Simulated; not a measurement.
# V2GaN: which structure is lowest, part 3 of 4

Aim: relax 2 candidate structures of V2GaN by the same steps and rank them by energy.

DFT PBE, scalar-relativistic, plane waves, PAW. The steps go on from the part before.

## (5) Probe: one point at the start (candidate B)

File input.yaml:

```yaml
crystal:
  lattice:
    - [1.7696063971, 1.0216827297, 4.6906175379]
    - [-1.7696063971, 1.0216827297, 4.6906175379]
    - [0.0, -2.0433654594, 4.6906175379]
  atoms:
    - { symbol: V, position: [0.415, 0.415, 0.415], spin: 2.0 }
    - { symbol: V, position: [0.585, 0.585, 0.585], spin: 2.0 }
    - { symbol: Ga, position: [0.0, 0.0, 0.0] }
    - { symbol: "N", position: [0.5, 0.5, 0.5] }
basis:
  ecutwfc: 420
kpoints:
  mp_grid: { grid: [6, 6, 6] }
hamiltonian:
  xc: pbe
scf:
  occupations: { method: gaussian, width: 0.1 }
  lower_state_search: "off"
output:
  forces: true
  stress: true
  eigenvalues: true
  populations: true
magnetization:
  spin_polarized: true
```

The run is started by

```sh
> dft run input.yaml --threads 1 --pin off --max-ram 2560MiB --backend cpu --events-out ev --progress --plain --runs-dir out
```

The program printed, shortened:

```text
Warning: RAYON_NUM_THREADS=1 ignored (pool sized by the plan → 1); use --threads N
[...]
Pseudopotentials: kind: paw
Pseudopotential: V, paw, valence charge 13, recommended cutoff 420 eV (normal), V.paw
Pseudopotential: Ga, paw, valence charge 13, recommended cutoff 420 eV (normal), Ga.paw
Pseudopotential: N, paw, valence charge 5, recommended cutoff 420 eV (normal), N.paw
Functional definition: PBE
[...]
Crystal: 4 atoms, lattice volume = 50.883 Å³
[...]
WARN: the starting moments were not kept: the SCF closed with an absolute magnetisation of 1.5e-5 μB, where they sum to 4 μB in size (2 sites). That is at most 0.1 of that sum. Measured as dr2_m measures the in/out step, that magnetisation stands 6.0e-11 eV from none, at or under the [...]
  atom   3  Ga    -0.00000000     0.00000000     0.00000000
  atom   4  N     -0.00000000     0.00000000     0.00000000
[...]
--- Stress (GPa, compression-positive) ---
       23.822688       0.000000      -0.000000
        0.000000      23.822688      -0.000000
       -0.000000      -0.000000     483.604386
  P = ⅓ Tr σ = 177.0833 GPa (1770.833 kbar)
--- Band table (eV; the first three rows and the last of 64) ---
[...]
--- Löwdin populations: 4 sites ---
  site symbol       q [e]    m [muB]
     0      V     12.5225    -0.0000
     1      V     12.5225    -0.0000
     2     Ga     13.8977     0.0000
     3      N      4.8115     0.0000
  spilling = 0.005587 (of n_electrons = 44.000000)
```

Run time: 10 s. Hardware: 1 thread of Arm Neoverse V2, shared host; peak memory 0.38 GiB.

Per atom:

| atom | Löwdin electrons |
| --- | --- |
| V1 | 12.52 |
| V2 | 12.52 |
| Ga3 | 13.90 |
| N4 | 4.81 |

The Löwdin counts miss 0.25 of the 44 electrons, which the atomic orbitals do not span, so they are no charges.

The probe gives pressure 177.1 GPa, largest force 59.38 eV/Å, gap on this mesh none (metal). Stress or forces are large, so a loose relaxation on a coarse mesh comes first.

## (6) A loose first relaxation (candidate B)

input.yaml: that of step 5 with these lines changed.

```diff
@@ -6,4 +6,4 @@
   atoms:
-    - { symbol: V, position: [0.415, 0.415, 0.415], spin: 2.0 }
-    - { symbol: V, position: [0.585, 0.585, 0.585], spin: 2.0 }
+    - { symbol: V, position: [0.415, 0.415, 0.415] }
+    - { symbol: V, position: [0.585, 0.585, 0.585] }
     - { symbol: Ga, position: [0.0, 0.0, 0.0] }
@@ -23,4 +23,6 @@
   eigenvalues: true
-  populations: true
-magnetization:
-  spin_polarized: true
+relax:
+  adjacent_minimum: "off"
+  f_tol: 0.04
+  max_steps: 70
+  cell: { stress_tol: 0.4 }
```

The run is started by

```sh
> dft run input.yaml --threads 1 --pin off --max-ram 2560MiB --backend cpu --events-out ev --progress --plain --runs-dir out
```

The program printed:

```text
Warning: RAYON_NUM_THREADS=1 ignored (pool sized by the plan → 1); use --threads N
basis.fft_grid_basis auto: the FFT boxes are laid along the combinations [[1, 0, -1], [0, 1, -1], [0, 0, 1]] of the cell's own vectors, 3.539, 3.539 and 5.116 Å long. The dense box has 24×24×36 points. Along the cell's own vectors, as sized, it would have 36×36×36, 2.25 times as many. Of the 12 symmetry operations that the crystal satisfies within crystal.symmetry.tolerance (time reversal apart; of a slab, those that keep its plane) the dense box along the cell's own vectors carries 12, and the one as laid loses 8 of those. basis.fft_grid_basis: typed keeps the cell's own vectors: state it where this run's energies or levels are differenced outside the engine with another run's, or held beside a run that keeps those vectors.
[... 10 set-up lines as earlier in the session ...]
Crystal: 4 atoms, lattice volume = 50.883 Å³
Basis set: ecut = 420 eV, 993 PW (Γ), FFT grids on a1−a3, a2−a3, a3, exchange–correlation on 48×48×72 points (8 copies of the dense FFT grid, shifted against one another)
Bands: 27, of which v1, the nominal top of the filled ones, is band 22 counted from 1 (21 counted from 0)
Symmetry: 12 space group operations
Space group: R-3m (ITA 166), of the structure as read, at distance tolerance 3.7e-5 Å
k-points: 32 of 216
[... 10 set-up lines as earlier in the session ...]
SCF iter   1: F=—  HF=-9968.392359 eV  |F-HF|=—  |Δ(HF+E_count)|=         —  Δρ=7.04e-2  dr2=3.51e0  ethr=1.77e-3  ⟨swp⟩=5.5  Hψ=3399  notcnv=0
preconditioner: auto → LDOS  [metal: Δε(μ)=0.043 eV  Ē_g=9.783 eV  σ=0.100 eV  W_gap=0.23  n_scr=14 (ndim 8)  ℏωp=27.5 eV  f_vac=0.033  D(μ)=3.88/eV (n_scr^D=34)  β→1.0]
SCF iter   2: F=—  HF=-9967.800580 eV  |F-HF|=—  |Δ(HF+E_count)|=   5.92e-1  Δρ=3.38e-2  dr2=5.54e-1  ethr=1.77e-3  ⟨swp⟩=3.1  Hψ=2102  notcnv=0  defer=11
preconditioner: auto → Kerker (q_TF=auto, 2.663 Å⁻¹)  [metal: Δε(μ)=0.037 eV  Ē_g=10.235 eV  σ=0.100 eV  W_gap=0.21  n_scr=14 (ndim 8)  ℏωp=27.5 eV  f_vac=0.002  D(μ)=2.81/eV (n_scr^D=28)  β→0.5]
SCF iter   3: F=—  HF=-9967.695997 eV  |F-HF|=—  |Δ(HF+E_count)|=   1.05e-1  Δρ=1.01e-2  dr2=4.26e-2  ethr=1.26e-3  ⟨swp⟩=2.0  Hψ=1538  notcnv=0  defer=15
SCF iter   4: F=—  HF=-9967.693873 eV  |F-HF|=—  |Δ(HF+E_count)|=   2.12e-3  Δρ=4.72e-3  dr2=1.46e-2  ethr=9.68e-5  ⟨swp⟩=2.0  Hψ=1458  notcnv=0  defer=15
SCF iter   5: F=—  HF=-9967.693212 eV  |F-HF|=—  |Δ(HF+E_count)|=   6.61e-4  Δρ=2.09e-3  dr2=1.89e-3  ethr=3.31e-5  ⟨swp⟩=2.0  Hψ=1324  notcnv=0  defer=15
SCF iter   6: F=—  HF=-9967.692632 eV  |F-HF|=—  |Δ(HF+E_count)|=   5.80e-4  Δρ=7.92e-4  dr2=4.67e-4  ethr=4.29e-6  ⟨swp⟩=2.0  Hψ=1009  notcnv=0  defer=15
SCF iter   7: F=—  HF=-9967.692619 eV  |F-HF|=—  |Δ(HF+E_count)|=   1.33e-5  Δρ=3.05e-4  dr2=4.89e-5  ethr=1.06e-6  ⟨swp⟩=2.0  Hψ=1297  notcnv=0  defer=15
SCF iter   8: F=—  HF=-9967.692639 eV  |F-HF|=—  |Δ(HF+E_count)|=   2.09e-5  Δρ=7.60e-5  dr2=2.60e-6  ethr=1.11e-7  ⟨swp⟩=2.0  Hψ=1126  notcnv=0  defer=15
SCF iter   9: F=—  HF=-9967.692641 eV  |F-HF|=—  |Δ(HF+E_count)|=   1.10e-6  Δρ=2.28e-5  dr2=2.60e-7  ethr=5.91e-9  ⟨swp⟩=2.9  Hψ=1630  notcnv=0  defer=15
SCF iter  10: F=-9967.692641 eV  HF=-9967.692641 eV  |F-HF|=1.95e-9  |Δ(HF+E_count)|=   7.36e-9  Δρ=4.20e-6  dr2=7.13e-9  ethr=2.27e-10  ⟨swp⟩=6.0  Hψ=3264  notcnv=0
SCF 1 converged in 10 iterations: F = -9967.692641 eV  dr2 = 7.13e-9
relax step   1: F+E_penalty+E_count = -9967.69264056 eV  Δ(F+E_penalty+E_count) = +0.000e0 eV  max|allowed force component| = 5.938e1 eV/Å  Δτ_max = 0.0000 Å  P = +177.084 GPa  Ω = 50.883 Å³  (10 SCF iters, dr2 threshold 1.00e-7 eV, accepted)
Crystal: 4 atoms, lattice volume = 54.932 Å³
Basis set: ecut = 420 eV, 1043 PW (Γ), FFT grids on a1−a3, a2−a3, a3, exchange–correlation on 48×48×72 points (8 copies of the dense FFT grid, shifted against one another)
[... 2 set-up lines as earlier in the session ...]
SCF iter   1: F=—  HF=-9983.796289 eV  |F-HF|=—  |Δ(HF+E_count)|=         —  Δρ=8.78e-2  dr2=3.76e0  ethr=3.10e-3  ⟨swp⟩=7.8  Hψ=3941  notcnv=0
preconditioner: auto → LDOS  [metal: Δε(μ)=0.021 eV  Ē_g=10.228 eV  σ=0.100 eV  W_gap=0.12  n_scr=16 (ndim 8)  ℏωp=26.5 eV  f_vac=0.021  D(μ)=1.55/eV (n_scr^D=14)  β→1.0]
SCF iter   2: F=—  HF=-9984.733307 eV  |F-HF|=—  |Δ(HF+E_count)|=   9.37e-1  Δρ=9.18e-2  dr2=6.34e0  ethr=3.10e-3  ⟨swp⟩=3.6  Hψ=2329  notcnv=0  defer=15
SCF iter   3: F=—  HF=-9983.168914 eV  |F-HF|=—  |Δ(HF+E_count)|=    1.56e0  Δρ=6.49e-3  dr2=1.25e-2  ethr=3.10e-3  ⟨swp⟩=3.8  Hψ=2102  notcnv=0  defer=5
SCF iter   4: F=—  HF=-9983.177555 eV  |F-HF|=—  |Δ(HF+E_count)|=   8.64e-3  Δρ=5.10e-3  dr2=1.48e-2  ethr=2.83e-5  ⟨swp⟩=2.0  Hψ=1947  notcnv=0  defer=10
SCF iter   5: F=—  HF=-9983.175093 eV  |F-HF|=—  |Δ(HF+E_count)|=   2.46e-3  Δρ=1.42e-3  dr2=7.14e-4  ethr=2.83e-5  ⟨swp⟩=2.0  Hψ=1428  notcnv=0  defer=10
SCF iter   6: F=—  HF=-9983.175087 eV  |F-HF|=—  |Δ(HF+E_count)|=   5.91e-6  Δρ=3.28e-4  dr2=4.11e-5  ethr=1.62e-6  ⟨swp⟩=2.7  Hψ=1452  notcnv=0  defer=10
SCF iter   7: F=—  HF=-9983.175116 eV  |F-HF|=—  |Δ(HF+E_count)|=   2.89e-5  Δρ=7.95e-5  dr2=2.62e-6  ethr=9.34e-8  ⟨swp⟩=2.0  Hψ=1109  notcnv=0  defer=10
SCF iter   8: F=—  HF=-9983.175118 eV  |F-HF|=—  |Δ(HF+E_count)|=   2.29e-6  Δρ=4.14e-5  dr2=6.27e-7  ethr=9.09e-10  ⟨swp⟩=7.6  Hψ=4328  notcnv=0
SCF iter   9: F=-9983.175118 eV  HF=-9983.175118 eV  |F-HF|=1.38e-9  |Δ(HF+E_count)|=   3.86e-7  Δρ=6.99e-6  dr2=1.55e-8  ethr=9.09e-10  ⟨swp⟩=5.9  Hψ=3719  notcnv=0
SCF 2 converged in 9 iterations: F = -9983.175118 eV  dr2 = 1.55e-8
relax step   2: F+E_penalty+E_count = -9983.17511777 eV  Δ(F+E_penalty+E_count) = -1.548e1 eV  max|allowed force component| = 2.114e1 eV/Å  Δτ_max = 0.1308 Å  P = +86.161 GPa  Ω = 54.932 Å³  energy of the carried Pulay correction = -1.159e-2 eV  (9 SCF iters, dr2 threshold 4.00e-7 eV, accepted)
Crystal: 4 atoms, lattice volume = 59.475 Å³
Basis set: ecut = 420 eV, 1157 PW (Γ), FFT grids on a1−a3, a2−a3, a3, exchange–correlation on 48×48×72 points (8 copies of the dense FFT grid, shifted against one another)
iter 1 solved again at ethr=1.66e-3 eV; its pass at ethr=3.10e-3 eV (dr2=7.29e-1 eV) is discarded
SCF iter   1: F=—  HF=-9987.756413 eV  |F-HF|=—  |Δ(HF+E_count)|=         —  Δρ=3.86e-2  dr2=7.38e-1  ethr=1.66e-3  ⟨swp⟩=1.0  Hψ=4866  notcnv=0
preconditioner: auto → LDOS  [metal: Δε(μ)=0.019 eV  Ē_g=9.513 eV  σ=0.100 eV  W_gap=0.11  n_scr=22 (ndim 8)  ℏωp=25.5 eV  f_vac=0.064  D(μ)=1.83/eV (n_scr^D=14)  β→1.0]
SCF iter   2: F=—  HF=-9987.815746 eV  |F-HF|=—  |Δ(HF+E_count)|=   5.93e-2  Δρ=3.70e-2  dr2=9.18e-1  ethr=1.66e-3  ⟨swp⟩=3.2  Hψ=1985  notcnv=0
SCF iter   3: F=—  HF=-9987.595466 eV  |F-HF|=—  |Δ(HF+E_count)|=   2.20e-1  Δρ=7.62e-3  dr2=4.50e-2  ethr=1.66e-3  ⟨swp⟩=2.3  Hψ=1572  notcnv=0  defer=6
SCF iter   4: F=—  HF=-9987.588106 eV  |F-HF|=—  |Δ(HF+E_count)|=   7.36e-3  Δρ=2.49e-3  dr2=3.88e-3  ethr=1.02e-4  ⟨swp⟩=2.0  Hψ=1286  notcnv=0  defer=6
SCF iter   5: F=—  HF=-9987.587804 eV  |F-HF|=—  |Δ(HF+E_count)|=   3.02e-4  Δρ=4.99e-4  dr2=1.12e-4  ethr=8.82e-6  ⟨swp⟩=2.1  Hψ=1171  notcnv=0  defer=6
SCF iter   6: F=—  HF=-9987.587914 eV  |F-HF|=—  |Δ(HF+E_count)|=   1.10e-4  Δρ=2.03e-4  dr2=1.47e-5  ethr=2.56e-7  ⟨swp⟩=2.0  Hψ=1538  notcnv=0  defer=6
SCF iter   7: F=—  HF=-9987.587911 eV  |F-HF|=—  |Δ(HF+E_count)|=   2.57e-6  Δρ=9.08e-5  dr2=3.47e-6  ethr=3.33e-8  ⟨swp⟩=2.0  Hψ=1359  notcnv=0  defer=6
SCF iter   8: F=-9987.587915 eV  HF=-9987.587915 eV  |F-HF|=5.19e-8  |Δ(HF+E_count)|=   3.32e-6  Δρ=1.41e-5  dr2=8.93e-8  ethr=9.09e-10  ⟨swp⟩=5.4  Hψ=4124  notcnv=0
SCF 3 converged in 8 iterations: F = -9987.587915 eV  dr2 = 8.93e-8
relax step   3: F+E_penalty+E_count = -9987.58791464 eV  Δ(F+E_penalty+E_count) = -4.413e0 eV  max|allowed force component| = 9.582e0 eV/Å  Δτ_max = 0.0526 Å  P = +46.734 GPa  Ω = 59.475 Å³  energy of the carried Pulay correction = -2.357e-2 eV  (8 SCF iters, dr2 threshold 4.00e-7 eV, accepted)
[... from here on, the SCF cycles and remarks between the steps are left out ...]
relax step   4: F+E_penalty+E_count = -9989.57802866 eV  Δ(F+E_penalty+E_count) = -1.990e0 eV  max|allowed force component| = 3.043e0 eV/Å  Δτ_max = 0.0417 Å  P = +18.079 GPa  Ω = 65.352 Å³  energy of the carried Pulay correction = -3.771e-2 eV  (8 SCF iters, dr2 threshold 4.00e-7 eV, accepted)
relax step   5: F+E_penalty+E_count = -9989.99358574 eV  Δ(F+E_penalty+E_count) = -4.156e-1 eV  max|allowed force component| = 8.261e-1 eV/Å  Δτ_max = 0.0094 Å  P = +3.213 GPa  Ω = 70.222 Å³  energy of the carried Pulay correction = -4.841e-2 eV  (8 SCF iters, dr2 threshold 4.00e-7 eV, accepted)
relax step   6: F+E_penalty+E_count = -9990.01469854 eV  Δ(F+E_penalty+E_count) = -2.111e-2 eV  max|allowed force component| = 1.252e-1 eV/Å  Δτ_max = 0.0126 Å  P = +0.258 GPa  Ω = 71.329 Å³  energy of the carried Pulay correction = -5.072e-2 eV  (6 SCF iters, dr2 threshold 4.00e-7 eV, accepted)
relax step   7: F+E_penalty+E_count = -9990.01506790 eV  Δ(F+E_penalty+E_count) = -3.694e-4 eV  max|allowed force component| = 1.814e-2 eV/Å  Δτ_max = 0.0011 Å  P = -0.032 GPa  Ω = 71.374 Å³  energy of the carried Pulay correction = -5.082e-2 eV  (4 SCF iters, dr2 threshold 4.00e-7 eV, accepted)
relax step   8: F+E_penalty+E_count = -9990.22833781 eV  Δ(F+E_penalty+E_count) = -2.133e-1 eV  max|allowed force component| = 2.391e-2 eV/Å  Δτ_max = 0.0000 Å  P = +3.785 GPa  Ω = 71.374 Å³  stress off target by 6.44e0 GPa  SCF on the basis re-selected at this cell (its energy is not comparable with the rows above)  (9 SCF iters)
relax step   9: F+E_penalty+E_count = -9990.26646606 eV  Δ(F+E_penalty+E_count) = -3.813e-2 eV  max|allowed force component| = 7.548e-2 eV/Å  Δτ_max = 0.0284 Å  P = +1.092 GPa  Ω = 72.511 Å³  energy of the carried Pulay correction = -1.029e-3 eV  (6 SCF iters, dr2 threshold 4.00e-7 eV, accepted)
relax step  10: F+E_penalty+E_count = -9990.27131069 eV  Δ(F+E_penalty+E_count) = -4.845e-3 eV  max|allowed force component| = 2.584e-2 eV/Å  Δτ_max = 0.0134 Å  P = -0.034 GPa  Ω = 72.833 Å³  energy of the carried Pulay correction = -1.300e-3 eV  (6 SCF iters, dr2 threshold 4.00e-7 eV, accepted)
iter 1 solved again at ethr=1.22e-7 eV; its pass at ethr=3.10e-3 eV (dr2=5.36e-5 eV) is discarded
SCF iter   1: F=—  HF=-9990.271056 eV  |F-HF|=—  |Δ(HF+E_count)|=         —  Δρ=4.01e-4  dr2=4.43e-6  ethr=1.22e-7  ⟨swp⟩=3.1  Hψ=5358  notcnv=0
preconditioner: auto → LDOS  [metal: Δε(μ)=0.021 eV  Ē_g=8.474 eV  σ=0.100 eV  W_gap=0.12  n_scr=22 (ndim 8)  ℏωp=23.0 eV  f_vac=0.080  D(μ)=2.92/eV (n_scr^D=28)  β→1.0]
SCF iter   2: F=—  HF=-9990.273202 eV  |F-HF|=—  |Δ(HF+E_count)|=   2.15e-3  Δρ=5.11e-5  dr2=1.90e-6  ethr=1.01e-8  ⟨swp⟩=2.2  Hψ=1161  notcnv=0
SCF iter   3: F=—  HF=-9990.273201 eV  |F-HF|=—  |Δ(HF+E_count)|=   1.16e-6  Δρ=2.83e-5  dr2=7.07e-7  ethr=4.32e-9  ⟨swp⟩=2.9  Hψ=1581  notcnv=0
SCF iter   4: F=—  HF=-9990.273202 eV  |F-HF|=—  |Δ(HF+E_count)|=   7.18e-7  Δρ=1.40e-5  dr2=1.86e-7  ethr=1.61e-9  ⟨swp⟩=2.0  Hψ=1110  notcnv=0
SCF iter   5: F=—  HF=-9990.273202 eV  |F-HF|=—  |Δ(HF+E_count)|=   5.52e-9  Δρ=2.60e-6  dr2=6.54e-9  ethr=4.23e-10  ⟨swp⟩=2.0  Hψ=1059  notcnv=0
SCF iter   6: F=-9990.273202 eV  HF=-9990.273202 eV  |F-HF|=1.09e-9  |Δ(HF+E_count)|=   1.41e-9  Δρ=1.33e-6  dr2=1.36e-9  ethr=5.82e-12  ⟨swp⟩=4.0  Hψ=2860  notcnv=0
SCF 11 converged in 6 iterations: F = -9990.273202 eV  dr2 = 1.36e-9
relax step  11: F+E_penalty+E_count = -9990.27320181 eV  Δ(F+E_penalty+E_count) = -1.891e-3 eV  max|allowed force component| = 2.731e-2 eV/Å  Δτ_max = 0.0000 Å  P = -0.026 GPa  Ω = 72.833 Å³  stress off target by 3.23e-1 GPa  SCF on the basis re-selected at this cell (its energy is not comparable with the rows above)  (6 SCF iters)
basis re-selected at this cell: Δ(F+E_penalty+E_count) = -1.891e-3 eV, ΔP = +0.009 GPa vs the last step (what re-selecting the basis moved, of the pressure what is left beyond the Pulay correction that the steps carried, after the strain that the cell walked since its last selection, with what the two solves' SCF thresholds leave and, on support functions, any second-order correction that the steps lacked; it is no measure of the basis error at this ecutwfc). This SCF's stress stands 3.23e-1 GPa from its target on what of the cell is left free (relax.cell.stress_tol is 4.00e-1 GPa) and its largest allowed force component is 2.73e-2 eV/Å (relax.f_tol is 4.00e-2 eV/Å): within both
SCF converged after 6 iterations
Free energy (F): -9990.273202 eV
Harris-Foulkes:  -9990.273202 eV  (|F-HF|=1.09e-9)
Internal energy: -9990.258591 eV  (E = F + TS)
E sigma→0 (E₀):  -9990.265896 eV
Entropy (-TS):   -0.014611 eV (-3.653 meV/atom)
Fermi energy:    8.038905 eV
--- Per-component energies (eV) ---
  E_band       = -572.553712
  E_kinetic    = 912.611008
  E_local      = -5455.122275  (includes V_loc(G=0)·N_el)
  E_nonlocal   = 375.864694
  E_hartree    = 2434.913914
  E_xc         = -387.444578
  E_vxc        = -461.152221  (∫ρ·V_xc dr)
  E_paw        = -4335.050338  (= ΣΔE_a)
  E_vpaw       = -814.582429  (= ΣTr[D̂ρ^β])
  E_aug_tail   = 0.000531  (compensation charges beyond the density's cutoff)
  E_ewald      = -3536.031547
  E_smearing   = -0.014611  (= −TS)
  E_closure    = -0.000000  (closes the sum)
  Σ components = -9990.273202   (vs F -9990.273202, Δ=0.00e0)
--- Forces (eV/Å), atoms counted from 1 ---
  atom   1  V      0.00000000     0.00000000    -0.02730891
  atom   2  V     -0.00000000    -0.00000000     0.02730891
  atom   3  Ga     0.00000000     0.00000000     0.00000000
  atom   4  N      0.00000000     0.00000000     0.00000000
  max |Σ_I F_I| component: 6.94e-18 eV/Å
--- Stress (GPa, compression-positive) ---
       -0.199930       0.000000      -0.000000
        0.000000      -0.199930       0.000000
       -0.000000       0.000000       0.322631
  P = ⅓ Tr σ = -0.0257 GPa (-0.257 kbar)
--- Band table (eV; the first three rows and the last of 32) ---
  k-point 0: bands = ["-56.3889", "-56.3786", "-30.4747", "-30.3843", "-30.1774", "-30.1774", "-30.1599", "-30.1599", "-5.9498", "-5.9498", "-5.8743", "-5.8651", "-5.8651", "-5.3888", "0.5526", "3.8851", "5.4209", "5.4209", "5.5911", "7.1619", "7.1619", "7.8094", "7.8094", "8.4927", "8.5590", "8.5590", "10.7700"]
  k-point 1: bands = ["-56.3880", "-56.3789", "-30.4704", "-30.3886", "-30.1803", "-30.1792", "-30.1638", "-30.1600", "-5.9497", "-5.9445", "-5.8716", "-5.8639", "-5.8585", "-5.3400", "0.8395", "3.8938", "5.0859", "5.3951", "5.9725", "6.7236", "7.1006", "7.7795", "7.9837", "8.4316", "8.6089", "8.8613", "10.6105"]
  k-point 2: bands = ["-56.3860", "-56.3800", "-30.4603", "-30.3989", "-30.1880", "-30.1827", "-30.1700", "-30.1606", "-5.9500", "-5.9350", "-5.8788", "-5.8486", "-5.8440", "-5.2404", "1.5835", "3.9163", "4.5781", "5.3491", "5.7003", "6.9071", "6.9427", "7.6896", "8.3737", "8.3827", "8.8007", "9.2882", "10.2384"]
  k-point 31: bands = ["-56.3881", "-56.3793", "-30.4443", "-30.4150", "-30.1807", "-30.1807", "-30.1565", "-30.1565", "-5.9500", "-5.9500", "-5.8702", "-5.8651", "-5.8651", "-5.3359", "0.3160", "4.0585", "5.0813", "5.3782", "5.3782", "6.8690", "6.8690", "8.2445", "8.2445", "8.9701", "8.9701", "10.1850", "10.1850"]
--- Relaxed structure (9 steps of the walk, 9 accepted, 2 SCFs on fresh bases) ---
  F+E_penalty+E_count = -9990.27320181 eV   max|allowed force component| = 2.731e-2 eV/Å   (the final SCF, on the basis selected at the relaxed cell)
  cell:  # Å, volume = 72.8327 Å³
    - [1.9035910786391739, 1.099038821679297, 5.8021452716909065]
    - [-1.9035910786391739, 1.099038821679297, 5.8021452716909065]
    - [-1.7342024254516536e-32, -2.1980776433585945, 5.8021452716909065]
  atoms:
    - { symbol: V, position: [0.40033299201500255, 0.40033299201500255, 0.4003329920150027] }
    - { symbol: V, position: [0.5996670079849971, 0.5996670079849971, 0.5996670079849974] }
    - { symbol: Ga, position: [6.202330089792936e-19, 6.202330089792972e-19, 6.202330089792944e-19] }
    - { symbol: N, position: [0.49999999999999994, 0.49999999999999994, 0.5] }
```

Wall time 36 s (1 thread of Arm Neoverse V2, shared host); peak memory 0.39 GiB.

Step by step:

```csv
step,E - E(step 1) (eV/cell),largest force component (eV/Å),pressure (GPa),volume (Å³)
1,0.0000,59.3822,177.08,50.88
2,-15.4825,21.1403,86.16,54.93
3,-19.8953,9.5816,46.73,59.47
4,-21.8854,3.0434,18.08,65.35
5,-22.3009,0.8261,3.21,70.22
6,-22.3221,0.1252,0.26,71.33
7,-22.3224,0.0181,-0.03,71.37
8,-22.5357,0.0239,3.79,71.37
9,-22.5738,0.0755,1.09,72.51
10,-22.5787,0.0258,-0.03,72.83
11,-22.5806,0.0273,-0.03,72.83
```

Step 1 is the start. Steps 8, 11 each repeat the geometry before them on a plane-wave basis chosen anew, so the energy can jump there without any move.

Lengths and angles in the start's conventional setting:

|  | before | after | change |
| --- | --- | --- | --- |
| a (Å) | 3.539 | 3.807 | +7.6 % |
| b (Å) | 3.539 | 3.807 | +7.6 % |
| c (Å) | 14.072 | 17.406 | +23.7 % |
| volume (Å³/atom) | 12.72 | 18.21 | +43.1 % |
| shortest distance (Å) | 1.196 | 1.735 | +45.0 % |
| space group (0.01 Å) | R-3m | R-3m | same |

The run keeps the 12 symmetry operations of the start, so it could not have lowered the symmetry.

(Part 3 of 4 ends here.)
